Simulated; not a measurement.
**WSiH₂ (quintet): from Hartree-Fock to the top rungs, def2-SVP**

How much of the correlation energy of WSiH₂ (quintet) does each wave-function method recover here?

Computed with an electronic-structure code, Gaussian basis. Level: def2-SVP, core rule «outside noble gas», up to 9 orbitals frozen.

Plan: UHF; CCSD(T) on ROHF; CCSD(T) on UHF; CISD as a restricted active space (open shells left free, so some higher excitations enter); CCSDT(Q) on ROHF; CCSDT(Q) on UHF; CASSCF and NEVPT2, 12 electrons in 11 orbitals.

25 further runs of the same task are left out: 3 for a known fault of the program, 5 that didn't finish, 17 set aside as unsound or not needed. Runs told in other sessions of the task aren't counted.

## Step 1: The system

The geometry is a PBE0/def2-TZVP stationary point (not a proven minimum) of the parent state, kept for this charge and spin. No spin-orbit coupling is included. Elements past krypton take def2 core potentials.

4 atoms, charge 0, spin multiplicity 5.

Atoms are counted from 1 here; the program's logs count them from 0.

Bond lengths: W1–Si2 2.316 Å, Si2–H3 1.493 Å, Si2–H4 1.493 Å. Angles: W1–Si2–H3 125.6°, W1–Si2–H4 125.6°, H3–Si2–H4 108.9°.

Geometry (Å):

```xyz
4
H2SiW
W     0.0000    0.0000    0.3341
Si    0.0000    0.0000   -1.9823
H     0.0000    1.2147   -2.8510
H     0.0000   -1.2147   -2.8510
```

In the tables R marks a restricted open-shell determinant and U an unrestricted one; 'frontier' is the active space of 12 electrons in 11 orbitals; energies count from the table's Hartree-Fock row.

## Step 2: UHF

The input, in.yaml:

```yaml
crystal:
  periodic: [false, false, false]
  atoms:
    - {symbol: W, position_ang: [0.000000, 0.000000, 0.334101]}
    - {symbol: Si, position_ang: [0.000000, 0.000000, -1.982302]}
    - {symbol: H, position_ang: [0.000000, 1.214653, -2.851003]}
    - {symbol: H, position_ang: [0.000000, -1.214653, -2.851003]}
basis:
  gaussian: {orbitals: def2-SVP}
magnetization: {spin_polarized: true, initial_magnetization: 4}
hamiltonian: {xc: hf}
output: {orbitals: {seedname: orbitals}}
```

Command:

```bash
> dft run in.yaml --threads 1 --pin off --events-out ev --progress --plain --max-ram 2393MiB
```

Log:

```text
Functional definition: HF
  name "HF"
  cite "Fock, Z. Phys. 61, 126 (1930) doi:10.1007/BF01340294"
  parent pbe
  exchange = exact_x
  correlation = 0
587 factors; integrals over basis functions are off by at most 1.2e-3 eV
mean field evaluation 1: about -9692.9132 eV, gradient 1.2e1 eV
mean field evaluation 2: about -9692.9160 eV, gradient 1.2e1 eV
mean field evaluation 4: about -9694.5469 eV, gradient 3.5e0 eV
mean field evaluation 8: about -9695.6940 eV, gradient 6.3e-1 eV
mean field evaluation 16: about -9644.2731 eV, gradient 4.6e2 eV
mean field evaluation 32: about -9648.0111 eV, gradient 4.6e2 eV
mean field evaluation 64: about -9693.2729 eV, gradient 1.6e1 eV
mean field evaluation 96: about -9693.1533 eV, gradient 6.8e-3 eV
mean field evaluation 128: about -9694.0858 eV, gradient 3.5e-1 eV
mean field evaluation 160: about -9694.0991 eV, gradient 5.8e-1 eV
mean field evaluation 192: about -9693.1931 eV, gradient 3.1e0 eV
mean field -9695.70537284 eV, -356.3106004666 hartree, gradient 1.3e-5 eV, S^2 6.837957; 10 other end points of the search recorded, 0 dependent functions left out
reference -9695.70537284 eV, -356.3106004666 hartree; 17, 13 occupied and 43, 47 virtual orbitals, 587 factors
Total energy: -9695.70537284 eV, -356.3106004666 hartree
```

Wall time 3.2 s (1 thread of Arm Neoverse V2, shared host).

From the report: ⟨S²⟩ of the determinant 6.838 (pure quintet: 6.00). The determinant of HF (⟨S²⟩ 6.84) is far from a pure spin state, so its energy mixes those of several spin states; that is harmless only where they are near-degenerate.

## Step 3: CCSD(T) on ROHF

Changes to in.yaml since step 2:

```diff
@@ -9,4 +9,3 @@
   gaussian: {orbitals: def2-SVP}
-magnetization: {spin_polarized: true, initial_magnetization: 4}
-hamiltonian: {xc: hf}
-output: {orbitals: {seedname: orbitals}}
+magnetization: {spin_polarized: false, initial_magnetization: 4}
+correlation: {method: ccsd_t, electrons: outside_noble_gas}
```

Same command.

Log (excerpt; [...] marks lines left out):

```text
Functional definition: HF
  name "HF"
  cite "Fock, Z. Phys. 61, 126 (1930) doi:10.1007/BF01340294"
  parent pbe
[...]
587 factors; integrals over basis functions are off by at most 1.2e-3 eV
[...]
mean field -9694.35053212 eV, -356.2608109885 hartree, gradient 3.3e-6 eV, S^2 6.000000; 34 other end points of the search recorded, 0 dependent functions left out
[...]
determinant -9694.35053212 eV, -356.2608109885 hartree, with singles and doubles -9701.13516295 eV, -356.5101415729 hartree
determinant -9693.43618183 eV, -356.2272092353 hartree, with singles and doubles -9699.83066538 eV, -356.4622021712 hartree
determinant -9693.09002840 eV, -356.2144883312 hartree, with singles and doubles -9699.34517166 eV, -356.4443606064 hartree
determinant -9692.91614697 eV, -356.2080983065 hartree, with singles and doubles -9698.97094295 eV, -356.4306079547 hartree
[...]
determinant -9694.19272511 eV, -356.2550116881 hartree, with singles and doubles -9701.13828689 eV, -356.5102563755 hartree
determinant -9694.19272511 eV, -356.2550116881 hartree, with singles and doubles -9701.14354030 eV, -356.5104494347 hartree
determinant -9694.35053212 eV, -356.2608109885 hartree, with singles and doubles -9701.14682395 eV, -356.5105701066 hartree
unrestricted determinant -9695.70537284 eV, -356.3106004666 hartree, S^2 6.8380
9 core orbitals not correlated: weight in the atoms' cores, before any rotation towards them, 0.999 or more for the frozen orbitals, at most 0.000 for the correlated occupied ones
reference -9694.35053212 eV, -356.2608109885 hartree; 8, 4 occupied and 43, 47 virtual orbitals, 587 factors
second order -5.80933980 eV of doubles, -0.06357553 eV of singles
cycle   1  -6.79629432 eV  change   -2.5e-6 eV  update   2.1e-6
perturbative correction -0.29666293 eV, -0.0109021616 hartree
Total energy: -9701.44348937 eV, -356.5214723597 hartree
```

Run time: 26 s. Hardware: 1 thread of Arm Neoverse V2, shared host.

From the report: correlation -7.0930 eV; T1 0.077; largest double amplitude 0.09.

## Step 4: CCSD(T) on UHF

Changes to in.yaml since step 3:

```diff
@@ -9,3 +9,3 @@
   gaussian: {orbitals: def2-SVP}
-magnetization: {spin_polarized: false, initial_magnetization: 4}
+magnetization: {spin_polarized: true, initial_magnetization: 4}
 correlation: {method: ccsd_t, electrons: outside_noble_gas}
```

The command is unchanged.

Log (excerpt; [...] marks lines left out):

```text
Functional definition: HF
  name "HF"
  cite "Fock, Z. Phys. 61, 126 (1930) doi:10.1007/BF01340294"
  parent pbe
[...]
587 factors; integrals over basis functions are off by at most 1.2e-3 eV
[...]
mean field -9695.70537284 eV, -356.3106004666 hartree, gradient 5.3e-6 eV, S^2 6.837957; 17 other end points of the search recorded, 0 dependent functions left out
determinant -9695.70537284 eV, -356.3106004666 hartree, with singles and doubles -9701.25954461 eV, -356.5147125145 hartree
determinant -9694.09767067 eV, -356.2515185018 hartree, with singles and doubles -9699.90476218 eV, -356.4649251784 hartree
determinant -9693.82846432 eV, -356.2416253509 hartree, with singles and doubles -9699.10695497 eV, -356.4356063043 hartree
determinant -9693.80944292 eV, -356.2409263272 hartree, with singles and doubles -9699.16363092 eV, -356.4376891072 hartree
[...]
determinant -9693.07892861 eV, -356.2140804215 hartree, with singles and doubles -9699.10299437 eV, -356.4354607548 hartree
determinant -9693.03273544 eV, -356.2123828538 hartree, with singles and doubles -9699.00212550 eV, -356.4317538922 hartree
determinant -9692.69183558 eV, -356.1998550150 hartree, with singles and doubles -9698.59450097 eV, -356.4167739673 hartree
9 core orbitals not correlated: weight in the atoms' cores, before any rotation towards them, 0.999 or more for the frozen orbitals, at most 0.000 for the correlated occupied ones
reference -9695.70537284 eV, -356.3106004666 hartree; 8, 4 occupied and 43, 47 virtual orbitals, 587 factors
second order -4.58154958 eV of doubles, -0.00000000 eV of singles
cycle   1  -5.55797147 eV  change   -3.8e-3 eV  update   7.4e-3
[...]
cycle  13  -5.58410466 eV  change    1.8e-6 eV  update   3.2e-6
perturbative correction -0.21416074 eV, -0.0078702621 hartree
Total energy: -9701.50363824 eV, -356.5236827899 hartree
```

Run time: 13 s. Hardware: 1 thread of Arm Neoverse V2, shared host.

From the report: ⟨S²⟩ of the determinant 6.838 (pure quintet: 6.00); correlation -5.7983 eV; T1 0.054; largest double amplitude 0.10. The determinant of CCSD(T) (⟨S²⟩ 6.84) is far from a pure spin state, so its energy mixes those of several spin states; high orders of coupled cluster remove much of that, low ones don't.

## Step 5: CISD as a restricted active space (open shells left free, so some higher excitations enter)

Changes to in.yaml since step 4:

```diff
@@ -9,3 +9,3 @@
   gaussian: {orbitals: def2-SVP}
-magnetization: {spin_polarized: true, initial_magnetization: 4}
-correlation: {method: ccsd_t, electrons: outside_noble_gas}
+magnetization: {spin_polarized: false, initial_magnetization: 4}
+correlation: {active_space: {ras: {orbitals: [4, 4, 43], electrons: 12, max_holes: 2, max_particles: 2}, fixed_orbitals: true}}
```

The command is unchanged.

Log:

```text
Functional definition: HF
  name "HF"
  cite "Fock, Z. Phys. 61, 126 (1930) doi:10.1007/BF01340294"
  parent pbe
  exchange = exact_x
  correlation = 0
587 factors; integrals over basis functions are off by at most 1.2e-3 eV
mean field evaluation 1: about -9692.7291 eV, gradient 1.4e1 eV
mean field evaluation 2: about -9692.7319 eV, gradient 1.4e1 eV
mean field evaluation 4: about -9694.2561 eV, gradient 2.7e0 eV
mean field evaluation 8: about -9694.3499 eV, gradient 1.6e-1 eV
mean field evaluation 16: about -9693.0896 eV, gradient 1.2e-1 eV
mean field evaluation 32: about -9693.0979 eV, gradient 2.5e0 eV
mean field evaluation 64: about -9692.9256 eV, gradient 1.0e0 eV
mean field evaluation 96: about -9692.4294 eV, gradient 3.1e0 eV
mean field evaluation 128: about -9692.7603 eV, gradient 2.3e0 eV
mean field -9694.35053212 eV, -356.2608109885 hartree, gradient 3.3e-6 eV, S^2 6.000000; 16 other end points of the search recorded, 0 dependent functions left out
reference -9694.35053212 eV, -356.2608109885 hartree; 17, 13 occupied and 43, 47 virtual orbitals, 587 factors
state -9700.30644851 eV, -356.4796868788 hartree
Total energy: -9700.30644851 eV, -356.4796868788 hartree
```

Run time: 30 s. Hardware: 1 thread of Arm Neoverse V2, shared host.

From the report: 199,830 determinants.

## Step 6: CCSDT(Q) on ROHF

Changes to in.yaml since step 5:

```diff
@@ -10,2 +10,2 @@
 magnetization: {spin_polarized: false, initial_magnetization: 4}
-correlation: {active_space: {ras: {orbitals: [4, 4, 43], electrons: 12, max_holes: 2, max_particles: 2}, fixed_orbitals: true}}
+correlation: {method: ccsdt_q, electrons: outside_noble_gas}
```

Same command.

Log (excerpt; [...] marks lines left out):

```text
Functional definition: HF
  name "HF"
  cite "Fock, Z. Phys. 61, 126 (1930) doi:10.1007/BF01340294"
  parent pbe
[...]
1034 factors; integrals over basis functions are off by at most 2.0e-7 eV
[...]
mean field -9694.35055825 eV, -356.2608119489 hartree, gradient 3.3e-6 eV, S^2 6.000000; 32 other end points of the search recorded, 0 dependent functions left out
[...]
determinant -9694.35055825 eV, -356.2608119489 hartree, with singles and doubles -9701.13515778 eV, -356.5101413828 hartree
determinant -9693.43621461 eV, -356.2272104398 hartree, with singles and doubles -9699.83067536 eV, -356.4622025381 hartree
determinant -9693.09006316 eV, -356.2144896087 hartree, with singles and doubles -9699.34518416 eV, -356.4443610658 hartree
determinant -9692.91617857 eV, -356.2080994678 hartree, with singles and doubles -9698.97095366 eV, -356.4306083485 hartree
[...]
determinant -9694.19275196 eV, -356.2550126747 hartree, with singles and doubles -9701.13828188 eV, -356.5102561914 hartree
determinant -9694.19275196 eV, -356.2550126747 hartree, with singles and doubles -9701.14353456 eV, -356.5104492236 hartree
determinant -9694.35055825 eV, -356.2608119489 hartree, with singles and doubles -9701.14681872 eV, -356.5105699144 hartree
unrestricted determinant -9695.70539834 eV, -356.3106014038 hartree, S^2 6.8380
9 core orbitals not correlated: weight in the atoms' cores, before any rotation towards them, 0.999 or more for the frozen orbitals, at most 0.000 for the correlated occupied ones
reference -9694.35055825 eV, -356.2608119489 hartree; 8, 4 occupied and 43, 47 virtual orbitals, 1034 factors
second order -5.80934811 eV of doubles, -0.06357526 eV of singles
cycle   1  -6.21523132 eV  change   -3.4e-1 eV  update   1.4e-1
[...]
cycle  32  -7.13531526 eV  change   -1.8e-7 eV  update   9.3e-7
perturbative correction -0.03145372 eV, -0.0011559029 hartree
Total energy: -9701.51732723 eV, -356.5241858512 hartree
```

It took 2.2 min on 1 thread of Arm Neoverse V2, shared host; peak memory 1.2 GiB.

From the report: correlation -7.1668 eV; T1 0.070; largest double amplitude 0.11.

## Step 7: CCSDT(Q) on UHF

Changes to in.yaml since step 6:

```diff
@@ -9,3 +9,3 @@
   gaussian: {orbitals: def2-SVP}
-magnetization: {spin_polarized: false, initial_magnetization: 4}
+magnetization: {spin_polarized: true, initial_magnetization: 4}
 correlation: {method: ccsdt_q, electrons: outside_noble_gas}
```

Launched as before.

Log (excerpt; [...] marks lines left out):

```text
Functional definition: HF
  name "HF"
  cite "Fock, Z. Phys. 61, 126 (1930) doi:10.1007/BF01340294"
  parent pbe
[...]
1034 factors; integrals over basis functions are off by at most 2.0e-7 eV
[...]
mean field -9695.70539834 eV, -356.3106014038 hartree, gradient 5.2e-6 eV, S^2 6.837957; 17 other end points of the search recorded, 0 dependent functions left out
determinant -9695.70539834 eV, -356.3106014038 hartree, with singles and doubles -9701.25953844 eV, -356.5147122879 hartree
determinant -9694.09770922 eV, -356.2515199184 hartree, with singles and doubles -9699.90477075 eV, -356.4649254935 hartree
determinant -9693.82850037 eV, -356.2416266757 hartree, with singles and doubles -9699.10699895 eV, -356.4356079206 hartree
determinant -9693.80947914 eV, -356.2409276583 hartree, with singles and doubles -9699.16364111 eV, -356.4376894816 hartree
[...]
determinant -9693.07896066 eV, -356.2140815992 hartree, with singles and doubles -9699.10300506 eV, -356.4354611478 hartree
determinant -9693.03276939 eV, -356.2123841013 hartree, with singles and doubles -9699.00213500 eV, -356.4317542416 hartree
determinant -9692.69187443 eV, -356.1998564430 hartree, with singles and doubles -9698.59450832 eV, -356.4167742373 hartree
9 core orbitals not correlated: weight in the atoms' cores, before any rotation towards them, 0.999 or more for the frozen orbitals, at most 0.000 for the correlated occupied ones
reference -9695.70539834 eV, -356.3106014038 hartree; 8, 4 occupied and 43, 47 virtual orbitals, 1034 factors
second order -4.58154118 eV of doubles, -0.00000000 eV of singles
cycle   1  -5.13322741 eV  change   -5.5e-1 eV  update   9.9e-2
[...]
cycle  38  -5.86904350 eV  change   -2.3e-7 eV  update   2.1e-7
perturbative correction -0.02270828 eV, -0.0008345138 hartree
Total energy: -9701.59715011 eV, -356.5271192879 hartree
```

It took 1.8 min on 1 thread of Arm Neoverse V2, shared host; peak memory 0.91 GiB.

From the report: ⟨S²⟩ of the determinant 6.838 (pure quintet: 6.00); correlation -5.8918 eV; T1 0.068; largest double amplitude 0.14. The determinant of CCSDT(Q) (⟨S²⟩ 6.84) is far from a pure spin state, so its energy mixes those of several spin states; high orders of coupled cluster remove much of that, low ones don't.

## Step 8: CASSCF and NEVPT2, 12 electrons in 11 orbitals

Changes to in.yaml since step 7:

```diff
@@ -9,3 +9,3 @@
   gaussian: {orbitals: def2-SVP}
-magnetization: {spin_polarized: true, initial_magnetization: 4}
-correlation: {method: ccsdt_q, electrons: outside_noble_gas}
+magnetization: {spin_polarized: false, initial_magnetization: 4}
+correlation: {method: sc_nevpt2, electrons: outside_noble_gas, active_space: {window: {electrons: 12, orbitals: 11}}}
```

Same command.

Log (excerpt; [...] marks lines left out):

```text
Functional definition: HF
  name "HF"
  cite "Fock, Z. Phys. 61, 126 (1930) doi:10.1007/BF01340294"
  parent pbe
[...]
587 factors; integrals over basis functions are off by at most 1.2e-3 eV
[...]
mean field -9694.35053212 eV, -356.2608109885 hartree, gradient 3.3e-6 eV, S^2 6.000000; 16 other end points of the search recorded, 0 dependent functions left out
reference -9694.35053212 eV, -356.2608109885 hartree; 17, 13 occupied and 43, 47 virtual orbitals, 587 factors
state -9696.65527854 eV, -356.3455088572 hartree
state -9696.65527854 eV, -356.3455088572 hartree; corrected -9700.17019441 eV, -356.4746796331 hartree
Total energy: -9700.17019441 eV, -356.4746796331 hartree
```

It took 42 s on 1 thread of Arm Neoverse V2, shared host.

From the report: 27,280 determinants; active occupations 2.00, 1.98, 1.95, 1.74, 1.00, 1.00, 1.00, 1.00, 0.26, 0.06, 0.02.

## Step 9: Misses and costs

No level here is safe as a reference; RCCSDT(Q) serves as a yardstick only. Rows without a time are mean-field rows or come out of runs for another level: lower rungs of the coupled-cluster runs, CASSCF and MRCISD of the multireference runs, or the Hartree-Fock search.

| method | energy from the lowest ROHF (kcal/mol) | from RCCSDT(Q) (kcal/mol) | time |
| --- | --- | --- | --- |
| ROHF | 0.00 | +165.27 |  |
| UHF | -31.24 | +134.03 |  |
| RMP2 | -135.43 | +29.84 |  |
| UMP2 | -136.90 | +28.37 |  |
| CISD | -137.35 | +27.92 | 30 s |
| RCCSD | -156.73 | +8.54 |  |
| UCCSD | -160.02 | +5.25 |  |
| RCCSD(T) | -163.57 | +1.70 | 26 s |
| UCCSD(T) | -164.95 | +0.32 | 13 s |
| RCCSDT | -164.54 | +0.73 |  |
| UCCSDT | -166.59 | -1.32 |  |
| RCCSDT(Q) | -165.27 | 0 | 2.2 min |
| UCCSDT(Q) | -167.11 | -1.84 | 1.8 min |
| CASSCF frontier | -53.15 | +112.12 |  |
| NEVPT2 frontier | -134.20 | +31.07 | 42 s |

Among the levels timed on like hardware and quicker than the yardstick, those that no quicker one beats, quickest first: UCCSD(T) (13 s, +0.32 kcal/mol).

## Step 10: Outcome

```
                      quantity            value
 RCCSDT(Q) from the ROHF energy       -7.1668 eV
           RMP2 from RCCSDT(Q)  +29.84 kcal/mol
           UMP2 from RCCSDT(Q)  +28.37 kcal/mol
          RCCSD from RCCSDT(Q)   +8.54 kcal/mol
       RCCSD(T) from RCCSDT(Q)   +1.70 kcal/mol
       UCCSD(T) from RCCSDT(Q)   +0.32 kcal/mol
      UCCSDT(Q) from RCCSDT(Q)   -1.84 kcal/mol
NEVPT2 frontier from RCCSDT(Q)  +31.07 kcal/mol
                 T1 diagnostic            0.077
```

**Reading.** RCCSD(T) lands +1.70 kcal/mol from the yardstick (1.0 % of the correlation energy). CCSD(T) misses by +1.70 kcal/mol on the restricted determinant and by +0.32 kcal/mol on the unrestricted one; the two need not hold the same state or core. Warnings: spin contamination; large T1 diagnostic.

With open shells the CI space here admits some higher excitations, so it is larger than plain CISD.
